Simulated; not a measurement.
# ZnPt: a jump into a vacancy on the Zn sites, part 2 of 3

The task, for ZnPt: relax the cell and find the energy that an atom of Zn needs to jump into a neighbouring vacancy.

DFT PBE, scalar-relativistic, plane waves, PAW. The steps go on from the part before.

### Step 5. Relaxing around the vacancy

File input.yaml:

```yaml
crystal:
  lattice:
    - [5.7546334924, -5.7546334924, 0.0]
    - [-5.7546334924, -5.7546334924, 0.0]
    - [0.0, 5.7546334924, -7.0506437822]
  atoms:
    - { symbol: Zn, position: [0.125, 0.375, 0.25] }
    - { symbol: Zn, position: [0.875, 0.125, 0.75] }
    - { symbol: Zn, position: [0.875, 0.125, 0.25] }
    - { symbol: Zn, position: [0.625, 0.375, 0.75] }
    - { symbol: Zn, position: [0.625, 0.375, 0.25] }
    - { symbol: Zn, position: [0.375, 0.125, 0.75] }
    - { symbol: Zn, position: [0.375, 0.125, 0.25] }
    - { symbol: Zn, position: [0.125, 0.875, 0.75] }
    - { symbol: Zn, position: [0.125, 0.875, 0.25] }
    - { symbol: Zn, position: [0.875, 0.625, 0.75] }
    - { symbol: Zn, position: [0.875, 0.625, 0.25] }
    - { symbol: Zn, position: [0.625, 0.875, 0.75] }
    - { symbol: Zn, position: [0.625, 0.875, 0.25] }
    - { symbol: Zn, position: [0.375, 0.625, 0.75] }
    - { symbol: Zn, position: [0.375, 0.625, 0.25] }
    - { symbol: Pt, position: [0.25, 0.25, 0.5] }
    - { symbol: Pt, position: [0.25, 0.25, 0.0] }
    - { symbol: Pt, position: [0.0, 0.0, 0.5] }
    - { symbol: Pt, position: [1.0, 1.0, 0.0] }
    - { symbol: Pt, position: [0.75, 0.25, 0.5] }
    - { symbol: Pt, position: [0.75, 0.25, 0.0] }
    - { symbol: Pt, position: [0.5, 0.0, 0.5] }
    - { symbol: Pt, position: [0.5, 0.0, 0.0] }
    - { symbol: Pt, position: [0.25, 0.75, 0.5] }
    - { symbol: Pt, position: [0.25, 0.75, 0.0] }
    - { symbol: Pt, position: [0.0, 0.5, 0.5] }
    - { symbol: Pt, position: [0.0, 0.5, 0.0] }
    - { symbol: Pt, position: [0.75, 0.75, 0.5] }
    - { symbol: Pt, position: [0.75, 0.75, 0.0] }
    - { symbol: Pt, position: [0.5, 0.5, 0.5] }
    - { symbol: Pt, position: [0.5, 0.5, 0.0] }
basis:
  ecutwfc: 420
kpoints:
  mp_grid: { grid: [4, 4, 4] }
hamiltonian:
  xc: pbe
scf:
  occupations: { method: gaussian, width: 0.1 }
output:
  forces: true
  stress: true
  eigenvalues: true
  write_density: true
  write_potential: true
  elf: true
  volumetric_format: npy
relax:
  adjacent_minimum: "off"
  f_tol: 0.02
  max_steps: 50
```

Command:

```bash
> dft run input.yaml --threads 4 --pin off --max-ram 2560MiB --backend cpu --events-out ev --progress --plain --runs-dir out
```

The log of the run:

```text
Warning: output.stress: scf.convergence.dr2_threshold = 1e-7 eV (the SCF's general default) is looser than the 3.1e-9 eV advised for a printed stress (1e-10 eV for each atom of the cell: 31). What an SCF threshold leaves in a stress goes as its square root, and in the free energy as the threshold itself, and one threshold admits the most on a small cell: of the crystals measured, under no hybrid functional and no lock of the moments, on runs that ended without the residual-converged pass, on stresses that held no estimate of that error, the worst erred by over 100 MPa in a component at 1e-7 eV an atom and by under 5 at 1e-10. Every solve of this run answers to scf.convergence.dr2_threshold, and the tensor of one is reported: a single SCF on the reported geometry and on this run's grids (its basis.xc_grid and basis.ecutrho_ratio typed), with scf.convergence.dr2_threshold at 3.1e-9 eV or tighter, prints it and tightens no other solve. Else set scf.convergence.dr2_threshold to 3.1e-9 eV or tighter. The threshold is an SCF's pass mark: one that does not reach it within its budget of iterations ends unconverged, or closes short of it on a stop that the run arms, and scf.convergence.dr2_threshold's page says what that costs each kind of run
Engine: dft, x86_64-unknown-linux-gnu
Pseudopotentials: kind: paw
Pseudopotential: Zn, paw, valence charge 12, recommended cutoff 420 eV (normal), Zn.paw
Pseudopotential: Pt, paw, valence charge 18, recommended cutoff 420 eV (normal), Pt.paw
Functional definition: PBE
  parameter kappa = 0.804
  parameter beta = 0.06672455060314922
  exchange = pbe_x(kappa = kappa, mu = beta*pi^2/3)
  correlation = pbe_c(beta = beta)
Crystal: 31 atoms, lattice volume = 466.976 Å³
Basis set: ecut = 420 eV, 9099 PW (Γ), exchange–correlation on 120×120×128 points (8 copies of the dense FFT grid, shifted against one another)
Bands: 281, of which v1, the nominal top of the filled ones, is band 234 counted from 1 (233 counted from 0)
Symmetry: 16 space group operations
Space group: I4/mmm (ITA 139), of the structure as read, at distance tolerance 7.8e-5 Å
k-points: 13 of 64
Non-local potential: Zn, projectors of the file, l = 0: 2, l = 1: 2, l = 2: 3, l = 3: 1
Non-local potential: Pt, projectors of the file, l = 0: 3, l = 1: 2, l = 2: 2, l = 3: 1
PAW form: soft (Blöchl's): semilocal exchange-correlation on the pseudo side does not see the compensation charge
PAW one-centre angular grid: Zn, 590 points (default); XC on 64 Gauss nodes
PAW one-centre angular grid: Pt, 590 points (default); XC on 64 Gauss nodes
Initial density: superposition of atomic densities (neutral atoms: chi_scale 0, normalization atom), corrected by the library's trained network
Initial wavefunctions: pseudopotential atomic-orbital guess
Functional: x = pbe(κ = 0.804, μ = 0.2195149727645171), c = pbe(β = 0.06672455060314922)
SCF iter   1: F=—  HF=-250169.756831 eV  |F-HF|=—  |Δ(HF+E_count)|=         —  Δρ=4.22e-3  dr2=6.56e-2  ethr=1.77e-3  ⟨swp⟩=5.4  Hψ=13648  notcnv=0  defer=92
preconditioner: auto → Kerker (q_TF=auto, 2.729 Å⁻¹)  [metal: Δε(μ)=0.040 eV  Ē_g=9.900 eV  σ=0.100 eV  W_gap=0.22  n_scr=154 (ndim 8)  ℏωp=31.7 eV  f_vac=0.007  D(μ)=10.44/eV (n_scr^D=60)]
SCF iter   2: F=—  HF=-250169.749681 eV  |F-HF|=—  |Δ(HF+E_count)|=   7.15e-3  Δρ=2.14e-3  dr2=2.17e-2  ethr=1.40e-5  ⟨swp⟩=2.0  Hψ=5934  notcnv=0  defer=139
SCF iter   3: F=—  HF=-250169.747037 eV  |F-HF|=—  |Δ(HF+E_count)|=   2.64e-3  Δρ=5.71e-4  dr2=1.78e-3  ethr=4.64e-6  ⟨swp⟩=2.0  Hψ=5350  notcnv=0  defer=139
SCF iter   4: F=—  HF=-250169.747764 eV  |F-HF|=—  |Δ(HF+E_count)|=   7.27e-4  Δρ=3.03e-4  dr2=4.65e-4  ethr=3.80e-7  ⟨swp⟩=2.0  Hψ=5351  notcnv=0  defer=139
SCF iter   5: F=—  HF=-250169.747694 eV  |F-HF|=—  |Δ(HF+E_count)|=   6.97e-5  Δρ=1.12e-4  dr2=1.34e-4  ethr=9.94e-8  ⟨swp⟩=2.0  Hψ=5303  notcnv=0  defer=139
SCF iter   6: F=—  HF=-250169.747689 eV  |F-HF|=—  |Δ(HF+E_count)|=   5.13e-6  Δρ=3.39e-5  dr2=1.82e-5  ethr=2.86e-8  ⟨swp⟩=2.0  Hψ=5349  notcnv=0  defer=139
SCF iter   7: F=-250169.747689 eV  HF=-250169.747692 eV  |F-HF|=2.14e-6  |Δ(HF+E_count)|=   2.63e-6  Δρ=1.81e-5  dr2=3.71e-6  ethr=2.14e-9  ⟨swp⟩=16.4  Hψ=38284  notcnv=0
SCF 1 converged in 7 iterations: F = -250169.747689 eV  dr2 = 3.71e-6
relax step   1: F+E_penalty+E_count = -250169.74768937 eV  Δ(F+E_penalty+E_count) = +0.000e0 eV  max|allowed force component| = 4.378e-1 eV/Å  Δτ_max = 0.0000 Å  (7 SCF iters, dr2 threshold 1.00e-5 eV, accepted)
[... 11 lines left out ...]
relax step   2: F+E_penalty+E_count = -250169.83227631 eV  Δ(F+E_penalty+E_count) = -8.459e-2 eV  max|allowed force component| = 1.118e-1 eV/Å  Δτ_max = 0.0645 Å  (6 SCF iters, dr2 threshold 1.20e-5 eV, accepted)
[... 10 lines left out ...]
relax step   3: F+E_penalty+E_count = -250169.84674906 eV  Δ(F+E_penalty+E_count) = -1.447e-2 eV  max|allowed force component| = 2.882e-2 eV/Å  Δτ_max = 0.0292 Å  (8 SCF iters, dr2 threshold 7.82e-7 eV, accepted)
[... 10 lines left out ...]
relax step   4: F+E_penalty+E_count = -250169.84826599 eV  Δ(F+E_penalty+E_count) = -1.517e-3 eV  max|allowed force component| = 1.526e-2 eV/Å  Δτ_max = 0.0116 Å  (8 SCF iters, accepted)
SCF converged after 8 iterations
Free energy (F): -250169.848266 eV
Harris-Foulkes:  -250169.848266 eV  (|F-HF|=1.32e-8)
Internal energy: -250169.796969 eV  (E = F + TS)
E sigma→0 (E₀):  -250169.822617 eV
Entropy (-TS):   -0.051297 eV (-1.655 meV/atom)
Fermi energy:    16.925838 eV
--- Per-component energies (eV) ---
  E_band       = -1861.761920
  E_kinetic    = 12184.130114
  E_local      = -48781.474720  (includes V_loc(G=0)·N_el)
  E_nonlocal   = 12389.570444
  E_hartree    = 19266.076684
  E_xc         = -6257.008999
  E_vxc        = -5639.188193  (∫ρ·V_xc dr)
  E_paw        = -178668.615258  (= ΣΔE_a)
  E_vpaw       = -10546.953348  (= ΣTr[D̂ρ^β])
  E_aug_tail   = -0.002040  (compensation charges beyond the density's cutoff)
  E_ewald      = -60302.473194
  E_smearing   = -0.051297  (= −TS)
  E_closure    = 0.000000  (closes the sum)
  Σ components = -250169.848266   (vs F -250169.848266, Δ=0.00e0)
--- Forces (eV/Å), atoms counted from 1 ---
  atom   1  Zn    -0.00000000     0.00000000     0.00000000
  atom   2  Zn    -0.00000000    -0.00573278     0.00000000
  atom   3  Zn     0.00000000     0.00000000    -0.00865475
  atom   4  Zn    -0.00000000    -0.00000000     0.00000000
  atom   5  Zn     0.00000000     0.00000000     0.00000000
  atom   6  Zn    -0.00573278     0.00000000     0.00000000
  atom   7  Zn     0.00000000     0.00000000     0.00000000
  atom   8  Zn    -0.00000000     0.00000000     0.00000000
  atom   9  Zn     0.00000000     0.00000000     0.00000000
  atom  10  Zn     0.00573278    -0.00000000     0.00000000
  atom  11  Zn     0.00000000     0.00000000    -0.00000000
  atom  12  Zn    -0.00000000     0.00000000     0.00000000
  atom  13  Zn    -0.00000000    -0.00000000    -0.00000000
  atom  14  Zn     0.00000000     0.00573278     0.00000000
  atom  15  Zn     0.00000000     0.00000000     0.00865475
  atom  16  Pt     0.00161251    -0.00161251    -0.01526022
  atom  17  Pt     0.00161251     0.00161251     0.01526022
  atom  18  Pt     0.00161251     0.00161251    -0.01526022
  atom  19  Pt     0.00539390    -0.00539390     0.00336208
  atom  20  Pt    -0.00161251     0.00161251    -0.01526022
  atom  21  Pt    -0.00539390    -0.00539390     0.00336208
  atom  22  Pt    -0.00539390    -0.00539390    -0.00336208
  atom  23  Pt    -0.00539390     0.00539390     0.00336208
  atom  24  Pt    -0.00539390     0.00539390    -0.00336208
  atom  25  Pt    -0.00161251    -0.00161251     0.01526022
  atom  26  Pt    -0.00161251    -0.00161251    -0.01526022
  atom  27  Pt    -0.00161251     0.00161251     0.01526022
  atom  28  Pt     0.00539390    -0.00539390    -0.00336208
  atom  29  Pt     0.00539390     0.00539390     0.00336208
  atom  30  Pt     0.00539390     0.00539390    -0.00336208
  atom  31  Pt     0.00161251    -0.00161251     0.01526022
  max |Σ_I F_I| component: 1.73e-18 eV/Å
--- Stress (GPa, compression-positive) ---
       -1.816820      -0.000000       0.000000
        0.000000      -1.816820       0.000000
        0.000000       0.000000      -1.769241
  P = ⅓ Tr σ = -1.8010 GPa (-18.010 kbar)
--- Band table (eV; the first three rows and the last of 13) ---
  k-point 0: bands = ["-81.0778", "-81.0776", "-81.0744", "-81.0744", "-81.0742", "-81.0742", "-81.0712", "-81.0711", "-80.9833", "-80.9832", "-80.9799", "-80.9799", "-80.9798", "-80.9798", "-80.9763", "-80.9762", "-35.3931", "-35.3925", "-35.3915", "-35.3908", "-35.3781", "-35.3781", "-35.3771", "-35.3771", "-35.3148", "-35.3057", "-35.3057", "-35.3044", "-35.3025", "-35.3023", "-35.3023", "-35.3019", "-35.3019", "-35.3012", "-35.2983", "-35.2981", "-35.2966", "-35.2966", "-35.2956", "-35.2888", "-35.2830", "-35.2829", "-35.2726", "-35.2726", "-35.2715", "-35.2715", "-35.2697", "-35.2682", "-35.2206", "-35.2206", "-35.2184", "-35.2170", "-35.2170", "-35.2131", "-35.1882", "-35.1874", "-35.1802", "-35.1763", "-35.1449", "-35.1449", "-35.1427", "-35.1427", "-35.1194", "-35.1176", "7.0434", "9.3780", "9.3780", "9.3790", "9.4289", "9.4308", "9.5018", "9.5521", "9.5872", "9.6349", "9.6349", "9.6732", "9.6744", "9.6934", "9.6939", "9.7169", "9.7169", "9.7404", "9.7404", "9.7908", "9.8199", "9.8664", "9.8742", "9.9394", "9.9801", "9.9880", "9.9880", "9.9970", "9.9998", "10.0172", "10.0172", "10.0255", "10.0255", "10.0387", "10.0387", "10.0495", "10.0510", "10.0548", "10.0655", "10.0655", "10.0691", "10.0738", "10.1018", "10.1097", "10.1097", "10.1098", "10.1119", "10.1152", "10.1165", "10.1165", "10.1169", "10.1200", "10.1229", "10.1233", "10.1751", "10.1751", "10.1798", "10.1798", "10.1810", "10.1887", "10.1964", "10.1964", "10.2198", "10.2300", "10.2300", "10.3139", "10.3182", "10.3182", "10.3722", "10.3731", "10.3849", "10.3849", "10.4326", "10.4330", "10.4330", "10.4455", "10.4537", "10.4743", "10.4754", "10.5169", "10.5669", "10.5669", "10.6507", "10.7036", "10.8730", "10.8730", "11.0108", "11.4331", "11.5804", "11.6723", "11.9239", "12.2776", "12.2776", "12.2984", "12.3595", "12.6501", "13.0027", "13.0143", "13.0143", "13.0176", "13.0251", "13.0251", "13.0482", "13.2097", "13.2763", "13.3006", "13.3006", "13.3107", "13.3107", "13.3222", "13.3509", "13.7067", "13.7699", "13.7893", "13.8087", "13.8127", "13.8127", "13.8340", "13.8994", "13.8994", "13.9532", "14.4643", "14.4944", "14.4995", "14.4995", "14.5083", "14.5083", "14.5295", "14.5314", "14.5389", "14.5389", "14.5396", "14.5438", "14.5438", "14.5441", "14.5505", "14.5989", "14.5989", "14.6217", "14.6217", "14.6354", "14.6466", "14.8231", "14.8231", "14.8494", "14.8500", "14.8815", "14.8815", "14.8864", "14.9188", "15.0236", "15.0236", "15.0984", "15.0984", "15.3298", "15.5741", "15.5886", "15.6140", "15.6197", "15.6378", "15.6378", "15.6728", "15.6728", "15.9169", "15.9259", "15.9765", "15.9765", "16.1662", "16.2248", "16.3139", "17.1213", "17.1213", "17.3196", "17.3325", "18.3336", "18.3336", "19.8383", "19.9574", "20.1921", "20.1921", "20.3234", "20.3644", "20.3644", "20.3837", "20.3837", "20.4061", "20.7403", "20.7627", "21.2529", "21.6852", "22.1603", "22.3048", "22.3048", "22.6992", "22.7193", "22.8542", "22.9101", "22.9287", "22.9287", "22.9595", "23.1468", "23.1468", "23.1489", "23.2437", "23.2437", "23.2725", "23.3768", "23.3863", "23.6817", "23.6817", "24.1126", "24.4704", "24.4704", "24.9013", "25.8922", "25.8922", "26.0243"]
[... 3 lines left out ...]
--- Relaxed structure (4 steps of the walk, 4 accepted, 0 SCFs on fresh bases) ---
  F+E_penalty+E_count = -250169.84826599 eV   max|allowed force component| = 1.526e-2 eV/Å
  atoms:
    - { symbol: Zn, position: [0.12499999999999999, 0.375, 0.24999999999999997] }
    - { symbol: Zn, position: [0.8841511823206346, 0.13415118232063483, 0.75] }
    - { symbol: Zn, position: [0.874818661594877, 0.12481866159487717, 0.24963732318975412] }
    - { symbol: Zn, position: [0.625, 0.375, 0.75] }
    - { symbol: Zn, position: [0.625, 0.375, 0.24999999999999997] }
    - { symbol: Zn, position: [0.3658488176793653, 0.13415118232063472, 0.75] }
    - { symbol: Zn, position: [0.375, 0.12499999999999999, 0.24999999999999997] }
    - { symbol: Zn, position: [0.1250000000000001, 0.8749999999999999, 0.75] }
    - { symbol: Zn, position: [0.1250000000000001, 0.8749999999999999, 0.24999999999999997] }
    - { symbol: Zn, position: [0.8841511823206347, 0.6158488176793653, 0.75] }
    - { symbol: Zn, position: [0.875, 0.625, 0.24999999999999997] }
    - { symbol: Zn, position: [0.625, 0.875, 0.75] }
    - { symbol: Zn, position: [0.625, 0.875, 0.24999999999999997] }
    - { symbol: Zn, position: [0.3658488176793653, 0.6158488176793653, 0.75] }
    - { symbol: Zn, position: [0.3751813384051229, 0.6251813384051229, 0.2503626768102458] }
    - { symbol: Pt, position: [0.24724393469704933, 0.24874809753354174, 0.4974961950670835] }
    - { symbol: Pt, position: [0.25125190246645823, 0.25275606530295064, 0.0025038049329165037] }
    - { symbol: Pt, position: [-0.00125190246645826, 0.00025226037003414636, 0.4974961950670835] }
    - { symbol: Pt, position: [0.9977777573355348, 0.997997143391563, -0.00400571321687398] }
    - { symbol: Pt, position: [0.7502522603700341, 0.24874809753354174, 0.4974961950670835] }
    - { symbol: Pt, position: [0.747997143391563, 0.24777775733553473, -0.00400571321687398] }
    - { symbol: Pt, position: [0.502002856608437, 0.0017834705524086836, 0.5040057132168739] }
    - { symbol: Pt, position: [0.49821652944759137, -0.00200285660843699, -0.00400571321687398] }
    - { symbol: Pt, position: [0.25222224266446525, 0.7520028566084369, 0.5040057132168739] }
    - { symbol: Pt, position: [0.25125190246645823, 0.7497477396299659, 0.0025038049329165037] }
    - { symbol: Pt, position: [-0.00125190246645826, 0.4972439346970493, 0.4974961950670835] }
    - { symbol: Pt, position: [0.0027560653029506305, 0.5012519024664582, 0.0025038049329165037] }
    - { symbol: Pt, position: [0.7517834705524087, 0.7520028566084369, 0.5040057132168739] }
    - { symbol: Pt, position: [0.747997143391563, 0.7482165294475912, -0.00400571321687398] }
    - { symbol: Pt, position: [0.502002856608437, 0.5022222426644652, 0.5040057132168739] }
    - { symbol: Pt, position: [0.4997477396299658, 0.5012519024664582, 0.0025038049329165033] }
```

Wall time 2 min (4 threads of Intel Xeon at 2.30GHz, shared host); peak memory 1.9 GiB.

Step by step:

```
step  energy from step 1 (eV/cell)  largest force component (eV/Å)
   1                        0.0000                          0.4378
   2                       -0.0846                          0.1118
   3                       -0.0991                          0.0288
   4                       -0.1006                          0.0153
```

Step 1 is the start.

Density in a lattice plane of the grid's cell (edges 8.14 and 8.14 Å, at 0.003 of the third edge), which holds Pt.

Ten even steps from '0' (0.12 e/Å³) to '9' (11.81 e/Å³):
```
751000000014651000000014
110000000001110000000001
000001110000000001110000
000015752000000015752000
000037983000000037973000
000015751000000014651000
000001110000000001110000
110000000001110000000001
752000000015751000000015
983000000037973000000027
652000000015651000000014
110000000001110000000001
000001210000000001110000
000015752000000015752000
000037983000000037973000
000014651000000014651000
000001110000000001110000
110000000001110000000001
752000000015752000000015
983000000037983000000037
```
Columns run along the first of these edges and rows up along the second, over one cell in 24 and 20 even steps from the bottom left corner. Atoms in the plane (fractional): Pt at (0.25, 0.25), Pt at (1.00, 1.00), Pt at (0.75, 0.25), Pt at (0.50, 1.00), Pt at (0.25, 0.75), Pt at (0.00, 0.50), Pt at (0.75, 0.75), Pt at (0.50, 0.50).

ELF in the same plane.

Values, 12 rows by 12 columns:
```
0.58 0.32 0.27 0.24 0.27 0.31 0.57 0.32 0.28 0.24 0.27 0.32
0.24 0.27 0.31 0.58 0.32 0.27 0.24 0.27 0.32 0.59 0.33 0.27
0.16 0.24 0.58 0.67 0.59 0.24 0.17 0.24 0.57 0.67 0.59 0.24
0.24 0.28 0.32 0.58 0.33 0.28 0.24 0.28 0.32 0.57 0.32 0.28
0.61 0.34 0.29 0.24 0.29 0.32 0.60 0.32 0.27 0.24 0.27 0.31
0.67 0.59 0.25 0.17 0.24 0.59 0.67 0.58 0.24 0.16 0.23 0.56
0.59 0.32 0.29 0.24 0.29 0.31 0.58 0.30 0.27 0.24 0.27 0.31
0.24 0.28 0.33 0.60 0.34 0.28 0.24 0.27 0.32 0.59 0.33 0.27
0.16 0.24 0.58 0.67 0.59 0.24 0.17 0.24 0.57 0.67 0.59 0.24
0.24 0.27 0.30 0.57 0.31 0.28 0.24 0.27 0.32 0.58 0.32 0.28
0.59 0.33 0.27 0.23 0.27 0.32 0.59 0.33 0.27 0.24 0.27 0.33
0.67 0.59 0.24 0.16 0.24 0.59 0.67 0.60 0.24 0.16 0.24 0.58
```
Columns run along the first of these edges and rows up along the second, over one cell in 12 and 12 even steps from the bottom left corner. Atoms in the plane (fractional): Pt at (0.25, 0.25), Pt at (1.00, 1.00), Pt at (0.75, 0.25), Pt at (0.50, 1.00), Pt at (0.25, 0.75), Pt at (0.00, 0.50), Pt at (0.75, 0.75), Pt at (0.50, 0.50).

Both are smooth fields of the valence electrons: close to the nuclei they are not physical.

(Part 2 of 3 ends here.)
